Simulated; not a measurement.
# MoS2: response to strain, part 2 of 2

MoS2 is deformed so: equal xx and yy strain of -2 %. What stress and forces result, by LAPW, PAW and all-electron datasets made for the crystal?

DFT PBE; a database cell (COD). «Crystal datasets» are all-electron PAW datasets made for this crystal. The steps go on from the part before.

### 5 All-electron PAW on datasets made for the crystal

Input file input.yaml:

```yaml
crystal:
  lattice:
    - [1.5498703497, 0.8948180636, 6.12333]
    - [-1.5498703497, 0.8948180636, 6.12333]
    - [0.0, -1.7896361271, 6.12333]
  atoms:
    - { symbol: Mo, position: [0.0, 0.0, 0.0] }
    - { symbol: S, position: [0.7484, 0.7484, 0.7484] }
    - { symbol: S, position: [0.5849, 0.5849, 0.5849] }
kpoints:
  mp_grid: { grid: [13, 13, 13] }
scf:
  occupations: { method: fermi_dirac, width: 0.05 }
hamiltonian:
  xc: pbe
  pseudopotentials: { kind: all_electron, datasets: crystal }
output:
  forces: true
  stress: true
  eigenvalues: true
  efg: { contact_densities: true }
```

Run with:

```
> dft run input.yaml --threads 1 --pin off --max-ram 4096MiB --backend cpu --events-out ev --progress --plain --runs-dir out
```

The log of the run:

```text
basis.fft_grid_basis auto: the FFT boxes are laid along the combinations [[1, 0, -1], [0, 1, -1], [0, 0, 1]] of the cell's own vectors, 3.100, 3.100 and 6.379 Å long. The dense box has 18×18×40 points. Along the cell's own vectors, as sized, it would have 40×40×40, 4.94 times as many. Of the 6 symmetry operations that the crystal satisfies within crystal.symmetry.tolerance (time reversal apart; of a slab, those that keep its plane) the dense box along the cell's own vectors carries 6, and the one as laid loses 4 of those. basis.fft_grid_basis: typed keeps the cell's own vectors: state it where this run's energies or levels are differenced outside the engine with another run's, or held beside a run that keeps those vectors.
hamiltonian.pseudopotentials.datasets: crystal makes datasets for this crystal and solves the spheres of its atoms anew in each pass: cutoff 300.0 eV, the density's 1200.0 eV; for an error of 0.50 meV an atom under PBE, 1.5 meV for the cell; an energy difference from a run of another recipe may be off by several times the error for the cell, under r2SCAN by more, where some 0.1 meV an atom stays at smaller errors; S in spheres of 1.053 Å, 6 of its electrons in bands; Mo in spheres of 1.275 Å, 14 of its electrons in bands
band count auto-derived: 19 (N_el = 26.0; filled up to band 13; 17 by the electrons, moments and atoms)
Mo: output.efg is read without spin–orbit coupling, which moves field gradients at and beside such atoms by some per cent and up to a factor of two; PAW files take it under magnetization.noncollinear and magnetization.spin_orbit
Engine: dft
Pseudopotentials: kind: all_electron
Pseudopotential: Mo, paw, valence charge 14, recommended cutoff 300 eV (normal), Koelling and Harmon's equation, gaussian nucleus
Pseudopotential: S, paw, valence charge 6, recommended cutoff 300 eV (normal), Koelling and Harmon's equation, gaussian nucleus
Functional definition: PBE
  parameter kappa = 0.804
  parameter beta = 0.06672455060314922
  exchange = pbe_x(kappa = kappa, mu = beta*pi^2/3)
  correlation = pbe_c(beta = beta)
Crystal: 3 atoms, lattice volume = 50.953 Å³
Basis set: ecut = 300 eV, 623 PW (Γ), FFT grids on a1−a3, a2−a3, a3, exchange–correlation on 36×36×80 points (8 copies of the dense FFT grid, shifted against one another)
Bands: 19, of which v1, the nominal top of the filled ones, is band 13 counted from 1 (12 counted from 0)
Symmetry: 6 space group operations
Space group: R3m (ITA 160), of the structure as read, at distance tolerance 3.7e-5 Å
k-points: 231 of 2197 (time reversal used)
Non-local potential: Mo, projectors of the file, l = 0: 2, l = 1: 2, l = 2: 2
Non-local potential: S, projectors of the file, l = 0: 1, l = 1: 1, l = 2: 2
PAW form: soft (Blöchl's): semilocal exchange-correlation on the pseudo side does not see the compensation charge
PAW one-centre angular grid: Mo, 590 points (default); XC on its mesh's 1859 points in the sphere
PAW one-centre angular grid: S, 110 points (default); XC on its mesh's 1899 points in the sphere
Initial density: superposition of atomic densities (neutral atoms: chi_scale 0, normalization atom)
Initial wavefunctions: pseudopotential atomic-orbital guess
Functional: x = pbe(κ = 0.804, μ = 0.2195149727645171), c = pbe(β = 0.06672455060314922)
iter 1 solved again at ethr=2.31e-2 eV; its pass at ethr=1.00e-1 eV (dr2=6.02e0 eV) is discarded
SCF iter   1: F=—  HF=-131906.931312 eV  |F-HF|=—  |Δ(HF+E_count)|=         —  Δρ=9.27e-2  dr2=6.12e0  ethr=2.31e-2  ⟨swp⟩=2.1  Hψ=23282  notcnv=0
preconditioner: auto → none  [insulator: Δε(μ)=0.872 eV  Ē_g=10.849 eV  σ=0.050 eV  W_gap=1.00  n_scr=16 (ndim 8)  ℏωp=22.1 eV  f_vac=0.003  D(μ)=0.00/eV (n_scr^D=0)  ε∞_Penn≈5.1]
SCF iter   2: F=—  HF=-131907.413468 eV  |F-HF|=—  |Δ(HF+E_count)|=   4.82e-1  Δρ=1.05e-1  dr2=1.38e1  ethr=2.31e-2  ⟨swp⟩=3.9  Hψ=12777  notcnv=0  defer=1
SCF iter   3: F=—  HF=-131905.667793 eV  |F-HF|=—  |Δ(HF+E_count)|=    1.75e0  Δρ=2.78e-2  dr2=6.17e-1  ethr=2.31e-2  ⟨swp⟩=3.5  Hψ=11003  notcnv=0  defer=2
iter 4 solved again at ethr=7.83e-5 eV; its pass at ethr=2.37e-3 eV (dr2=2.04e-2 eV) is discarded
SCF iter   4: F=—  HF=-131905.589292 eV  |F-HF|=—  |Δ(HF+E_count)|=   7.85e-2  Δρ=8.91e-3  dr2=2.07e-2  ethr=7.83e-5  ⟨swp⟩=3.0  Hψ=20238  notcnv=0  defer=71
SCF iter   5: F=—  HF=-131905.590837 eV  |F-HF|=—  |Δ(HF+E_count)|=   1.54e-3  Δρ=2.65e-3  dr2=4.97e-3  ethr=7.83e-5  ⟨swp⟩=2.3  Hψ=8578  notcnv=0  defer=42
SCF iter   6: F=—  HF=-131905.591513 eV  |F-HF|=—  |Δ(HF+E_count)|=   6.76e-4  Δρ=6.84e-4  dr2=3.27e-4  ethr=1.91e-5  ⟨swp⟩=3.1  Hψ=7971  notcnv=0  defer=26
SCF iter   7: F=—  HF=-131905.591489 eV  |F-HF|=—  |Δ(HF+E_count)|=   2.37e-5  Δρ=2.89e-4  dr2=8.29e-5  ethr=1.26e-6  ⟨swp⟩=2.7  Hψ=9308  notcnv=0  defer=17
SCF iter   8: F=—  HF=-131905.591484 eV  |F-HF|=—  |Δ(HF+E_count)|=   4.81e-6  Δρ=1.42e-4  dr2=3.78e-5  ethr=3.19e-7  ⟨swp⟩=3.0  Hψ=7733  notcnv=0  defer=6
SCF iter   9: F=—  HF=-131905.591477 eV  |F-HF|=—  |Δ(HF+E_count)|=   7.27e-6  Δρ=2.94e-5  dr2=4.55e-7  ethr=1.45e-7  ⟨swp⟩=2.7  Hψ=7630  notcnv=0  defer=3
SCF iter  10: F=-131905.591477 eV  HF=-131905.591477 eV  |F-HF|=5.40e-8  |Δ(HF+E_count)|=   1.62e-8  Δρ=8.10e-6  dr2=5.51e-8  ethr=1.75e-9  ⟨swp⟩=3.2  Hψ=9737  notcnv=0  defer=1
SCF 1 converged in 10 iterations: F = -131905.591473 eV  dr2 = 5.51e-8
  Residual-converged pass: ⟨swp⟩=3.9  Hψ=10624  notcnv=0  max |occ|·‖R‖ = 6.5e-6 eV (tolerance 6.5e-6 eV)  dr2=5.75e-8  dr2_onsite=3.14e-8  max |Δocc| = 2.8e-9
SCF converged after 10 iterations
Free energy (F): -131905.591473 eV
Harris-Foulkes:  -131905.591473 eV  (|F-HF|=5.40e-8)
Internal energy: -131905.591472 eV  (E = F + TS)
E sigma→0 (E₀):  -131905.591473 eV
Entropy (-TS):   -0.000001 eV (-0.000 meV/atom)
Past the cutoff: the bands carry plane waves up to 1.75 times it, of which those up to 1.5 times it add -0.000223 eV an atom, each by itself; the spheres take 0.000130 eV an atom off the energy for waves past 1.75 times it
By the cutoff:   a pressure is off by up to 0.005 GPa (1.2 times the spheres' own share and the shells' term, over an atom's volume, and 0.004 GPa: a bound that held against runs at twice the plane waves)
Past the cutoffs: a stress includes 0.0009 GPa for waves and charges beyond them, in addition to the slope of what the spheres take
In the spheres:  the bands' charges fall short by 2.2e-7 e at most (sound up to 1e-3)
Fermi energy:    13.636359 eV
--- Per-component energies (eV) ---
  The terms above E_closure are by the made datasets' own strengths, without shells solved beside the bands.
--- Forces (eV/Å), atoms counted from 1 ---
  atom   1  Mo     0.00000000    -0.00000000    -0.00267233
  atom   2  S      0.00000000     0.00000000     1.81634576
  atom   3  S      0.00000000    -0.00000000    -1.81372508
  max |Σ_I F_I| component: 5.16e-5 eV/Å
--- Stress (GPa, compression-positive) ---
       15.394232       0.000000      -0.000000
        0.000000      15.394232       0.000000
        0.000000       0.000000      19.725136
  P = ⅓ Tr σ = 16.8379 GPa (168.379 kbar)
--- PAW observables at the nuclei: V_zz in 10²¹ V/m², potentials from the cell's mean, atoms counted from 1 ---
  atom   1  Mo V_zz =    -8.854964   η = 0.0000   by run symmetry: allowed
            electrostatic potential = -6352.389417 V   contact ρ = 595312.337400 e/Å³
  atom   2  S  V_zz =    -6.412811   η = 0.0000   by run symmetry: allowed
            electrostatic potential = -1637.497412 V   contact ρ = 19788.726866 e/Å³
  atom   3  S  V_zz =    -6.273751   η = 0.0000   by run symmetry: allowed
            electrostatic potential = -1637.493312 V   contact ρ = 19788.769739 e/Å³
--- Band table (eV; the first three rows and the last of 231) ---
  k-point 0: bands = ["-48.3500", "-22.5789", "-22.2782", "-22.2782", "-2.3315", "-0.4386", "5.8191", "9.4139", "9.4139", "10.6739", "10.6739", "11.8014", "11.9171", "15.3534", "15.3534", "15.8797", "15.8797"]
  k-point 1: bands = ["-48.3469", "-22.5727", "-22.3086", "-22.2849", "-2.2298", "-0.4118", "5.9315", "9.2130", "9.5214", "10.2947", "10.5165", "11.8444", "12.0663", "15.2755", "15.5299", "15.5431", "15.7669"]
  k-point 2: bands = ["-48.3381", "-22.5556", "-22.3920", "-22.3036", "-1.9380", "-0.3348", "6.2246", "8.7444", "9.5991", "9.8266", "10.1364", "11.7941", "12.0748", "14.8940", "15.3600", "15.4798", "15.9594"]
  k-point 230: bands = ["-48.3469", "-22.5728", "-22.3086", "-22.2849", "-2.0165", "-0.7886", "6.8266", "9.2026", "9.3415", "9.5093", "10.5398", "10.8534", "13.0409", "15.3024", "15.5913", "15.6407", "15.6702"]
```

Run time: 85 s. Hardware: 1 thread of Intel Xeon Platinum 8375C at 2.90GHz (Ice Lake), shared host; peak memory 1.2 GiB.

In short: pressure 16.84 GPa; gap on the k mesh 1.03 eV (an odd mesh misses the zone boundary); largest force 1.816 eV/Å; Vzz Mo1 -8.85 (η = 0.00), S2 -6.41 (η = 0.00), S3 -6.27 (η = 0.00) (10²¹ V/m²).

### 6 Stress and forces compared

Stress (GPa, compression positive):

```
          method     xx     yy     zz    yz    xz    xy
            LAPW  15.40  15.40  19.73  0.00  0.00  0.00
             PAW  15.38  15.38  19.71  0.00  0.00  0.00
crystal datasets  15.39  15.39  19.73  0.00  0.00  0.00
```

Forces (eV/Å):

| atom | LAPW x | LAPW y | LAPW z | PAW x | PAW y | PAW z | crystal datasets x | crystal datasets y | crystal datasets z |
| --- | --- | --- | --- | --- | --- | --- | --- | --- | --- |
| Mo1 | 0.000 | 0.000 | -0.003 | 0.000 | 0.000 | -0.002 | 0.000 | 0.000 | -0.003 |
| S2 | 0.000 | 0.000 | 1.816 | 0.000 | 0.000 | 1.815 | 0.000 | 0.000 | 1.816 |
| S3 | 0.000 | 0.000 | -1.814 | 0.000 | 0.000 | -1.813 | 0.000 | 0.000 | -1.814 |

| method | pressure (GPa) | gap on the k mesh (eV) | largest force (eV/Å) | Vzz Mo1 (10²¹ V/m²) | Vzz S2 (10²¹ V/m²) | Vzz S3 (10²¹ V/m²) | SCF cycles, all passes |
| --- | --- | --- | --- | --- | --- | --- | --- |
| LAPW | 16.84 | 1.03 | 1.816 | – | – | – | 10 |
| PAW | 16.82 | 1.02 | 1.815 | -8.85 | -6.41 | -6.27 | 8 |
| crystal datasets | 16.84 | 1.03 | 1.816 | -8.85 | -6.41 | -6.27 | 10 |

### 7 Summary of results

The summary covers parts 1 to 2.

| quantity | value |
| --- | --- |
| pressure | LAPW 16.84, PAW 16.82, crystal datasets 16.84 GPa |
| largest shear or deviatoric stress (LAPW) | 2.89 GPa |

The largest part of the stress beyond the pressure is 2.89 GPa in size, in the zz component; the atoms are carried along and not relaxed. No run of the undeformed cell stands beside it, so the pressure holds what the given cell had before the change. PAW: stress within 0.02 GPa of LAPW, forces within 1 meV/Å. Crystal datasets: stress within 0.01 GPa of LAPW, forces within 1 meV/Å.
